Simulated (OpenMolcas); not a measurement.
# Hf³⁺ among point charges: CASSCF levels and susceptibility

How does a field of 5 point charges split the states of Hf³⁺, and what χT follows?

The numbers are computed with OpenMolcas 26.06 (state-averaged CASSCF, spin-orbit coupling by RASSI with atomic mean-field integrals), except any that are marked as measured or tabulated.

1 further run of the same task is left out (it didn't finish).

## (1) Starting point

* Species: Hf³⁺ (hafnium, Z = 72, 69 electrons)
* Basis: ANO-RCC-VTZP [8s7p5d3f2g1h], 104 functions
* Scalar Hamiltonian: DKH2, point nucleus
* Inactive shells: 1s 2s 2p 3s 3p 3d 4s 4p 4d 4f 5s 5p
* Active space: 1 electron in 5 orbitals (5d)
* Some configurations of this space: 5d
* Orbitals: optimised for each spin and parity, averaged over all roots

Outer shells as boxes (Hund's rule):

5d
```
5d [↑ ][  ][  ][  ][  ]
```

The ion sits among 5 point charges of -2 e arranged as a square pyramid (C4v), 2.07 Å from the ion, with the axial distance 1.925 Å. The active orbitals were held to one l.

The work runs as a chain of OpenMolcas steps in one folder; each step below is one input file. Labels, J, g values, rates, χT and fits are worked out afterwards by a script from the matrices that RASSI stores.

## (2) One- and two-electron integrals

a.inp reads:

```
&GATEWAY
Coord
1

Hf 0.0 0.0 0.0
Basis=ANO-RCC-VTZP
Group=NoSym
NoMove
AngMom=0.0 0.0 0.0
AMFI
XField
5 Angstrom 0
2.070000 0.000000 0.000000 -2.000000
0.000000 2.070000 0.000000 -2.000000
-2.070000 0.000000 0.000000 -2.000000
0.000000 -2.070000 0.000000 -2.000000
0.000000 0.000000 1.925100 -2.000000
&SEWARD
```

Run with:

```
OMP_NUM_THREADS=1 MOLCAS_MEM=1689 MOLCAS_PROJECT=a pymolcas a.inp > a.log
```

The log of the run:

```text
Basis set label: HF.ANO-RCC...8S7P5D3F2G1H.

      Electronic valence basis set:
      ------------------
      Associated Effective Charge  72.000000 au
      Associated Actual Charge     72.000000 au
      Nuclear Model: Point charge

      Shell  nPrim  nBasis  Cartesian Spherical Contaminant
         s      24       8        X
         p      21       7        X
         d      15       5                 X
         f      11       3                 X
         g       4       2                 X
         h       2       1                 X
                  Relativistic Douglas-Kroll-Hess integrals:
                    - DKH order of Hamiltonian: 2
                    - DKH order of Properties : 0
                  Atomic mean-field integrals
```

## (3) Reference wave functions, doublets, 5 roots

a.inp reads:

```
&RASSCF
FileOrb=start.orb
Symmetry=1
Spin=2
nActEl=1 0 0
Inactive=34
Ras2=5
CIRoot=5 5 1
SDav=5
CIMx=300
Iter=120 100
PrWF=0.3
OrbListing=Nothing
MaxOrb=0
SupSym
1
25 10 11 12 13 14 19 20 21 22 23 35 36 37 38 39 52 53 54 55 56 57 58 59
60 61
>>> COPY $Project.JobIph JOB001
```

start.orb holds the contracted functions of the basis, ordered by shell, or the orbitals of the step before.

The log of the run, shortened:

```text
[...]
      Number of active orbitals                  5
[...]
      Spin quantum number                      0.5
[...]
      Active orbitals                            5
[...]
      Number of CSFs                             5
      Number of root(s) required                 5
[...]
      Convergence after 10 iterations
[...]
      Natural orbitals and occupation numbers for root  1
      sym 1:   0.000000   1.000000   0.000000   0.000000   0.000000
      Natural orbitals and occupation numbers for root  2
      sym 1:   0.000000   0.000000   0.000000   1.000000   0.000000
      Natural orbitals and occupation numbers for root  3
      sym 1:   1.000000   0.000000   0.000000   0.000000   0.000000
::    RASSCF root number  1 Total energy: -15070.41155364
::    RASSCF root number  2 Total energy: -15070.41155364
::    RASSCF root number  3 Total energy: -15070.35928664
::    RASSCF root number  4 Total energy: -15070.30568198
::    RASSCF root number  5 Total energy: -15070.23826131
```

## (4) RASSI: spin-orbit coupling between the states

a.inp reads:

```
&RASSI
NrOfJobIphs=1 5
1 2 3 4 5
IphNames
JOB001
EJob
SpinOrbit
DIPRint=1.0
SOCoupling=1000.0
Subsets=2
Property=9
'ANGMOM' 1 'ANGMOM' 2 'ANGMOM' 3 'MLTPL  1' 1 'MLTPL  1' 2 'MLTPL  1' 3
'AMFI' 1 'AMFI' 2 'AMFI' 3
SOProperty=3
'ANGMOM' 1 'ANGMOM' 2 'ANGMOM' 3
```

The log of the run, shortened:

```text
SPIN-FREE ENERGIES:
  (Shifted by EMIN (a.u.) =     -15070.4115536437)
 SF State       Relative EMIN(au)   Rel lowest level(eV)    D:o, cm**(-1)      L_eff
     1             0.0000000000        0.0000000000              0.0000         1.8
     2             0.0000000000        0.0000000000              0.0000         1.8
     3             0.0522670029        1.4222576042          11471.2812         1.8
     4             0.1058716670        2.8809148227          23236.1451         1.8
     5             0.1732923343        4.7155246431          38033.2712         1.7
     Dipole printing threshold changed to   1.00000000E+00
[...]
Eigenvalues of complex Hamiltonian:
   -----------------------------------
  (Shifted by EMIN (a.u.) =     -15070.4115536437)
 SO State       Relative EMIN(au)   Rel lowest level(eV)    D:o, cm**(-1)     J-value
     1            -0.0033497143        0.0000000000              0.0000         1.7
     2            -0.0033497143        0.0000000000              0.0000         1.7
     3             0.0021269599        0.1490278947           1201.9910         1.7
     4             0.0021269599        0.1490278947           1201.9910         1.7
     5             0.0521281914        1.5096307203          12175.9929         1.2
     6             0.0521281914        1.5096307203          12175.9929         1.2
     7             0.1065419342        2.9903040924          24118.4290         2.0
     8             0.1065419342        2.9903040924          24118.4290         2.0
     9             0.1739836329        4.8254862051          38920.1710         1.0
    10             0.1739836329        4.8254862051          38920.1710         1.0
Weights of the five most important spin-orbit-free states for each spin-orbit state.
[...]
```

These steps took 4.5 s in all on 1 thread, shared host.

States without spin-orbit coupling:

| state | degeneracy | E (cm-1) | free-ion L (%) |
| --- | --- | --- | --- |
| doublet | 2 | 0 | D (100) |
| doublet | 1 | 11471 | D (100) |
| doublet | 1 | 23236 | D (100) |
| doublet | 1 | 38033 | D (100) |

With spin-orbit coupling:

```csv
E (cm-1),Degeneracy,2S+1,g
0.0,2,2,0.01 0.34 0.34
1202,2,2,0.15 0.15 3.97
12176,2,2,1.50 2.21 2.21
24118,2,2,1.99 2.34 2.34
38920,2,2,2.06 2.06 2.47
```

Principal g values are given for doublets only; a zero marks a field direction without first-order Zeeman splitting.

Powder χT (cm³ K/mol): 0.01 at 2 K, 0.01 at 5 K, 0.01 at 10 K, 0.01 at 20 K, 0.02 at 50 K, 0.03 at 100 K, 0.04 at 150 K, 0.05 at 200 K, 0.07 at 250 K, 0.08 at 300 K.

Orbitals of the lowest block (energies include the constant potential of the surroundings):

```
shell     space  energy (hartree)  mean occupation  ⟨r²⟩ (bohr²)
   1s  inactive        -2408.0947            2.000      0.000463
   2s  inactive         -415.8407            2.000       0.00755
   2p  inactive         -366.1937            6.000       0.00621
   3s  inactive          -95.7597            2.000        0.0495
   3p  inactive          -80.5526            6.000        0.0500
   3d  inactive          -61.8858           10.000        0.0419
   4s  inactive          -19.1839            2.000         0.248
   4p  inactive          -14.0754            6.000         0.281
   4d  inactive           -7.2209           10.000         0.334
   4f  inactive            0.3882           14.000         0.548
   5s  inactive           -1.4032            2.000          1.49
   5p  inactive           -0.0445            6.000          2.00
   5d      RAS2                              1.000          7.65
```

## (5) Results

```
                                            quantity                                value
                                              method                               CASSCF
                              spin-free ground state  doublet, 2-fold in its orbital part
first state of the same spin within the active space                doublet at 11500 cm⁻¹
                                        lowest level         2-fold, g = 0.01, 0.34, 0.34
                                          next level                          1202.0 cm⁻¹
                                         χT at 300 K                       0.08 cm³ K/mol
                           effective moment at 300 K                              0.79 μB
```

The spin-free ground state (doublet) comes to 100 % from free-ion D terms and keeps the highest spin of the shell. χT at 300 K is 0.08, against 0.38 cm³ K/mol for the spin alone, so orbital moment lowers it. The field of point charges can differ much from that of real complexes. This is an electrostatic model: the charges have no orbitals.
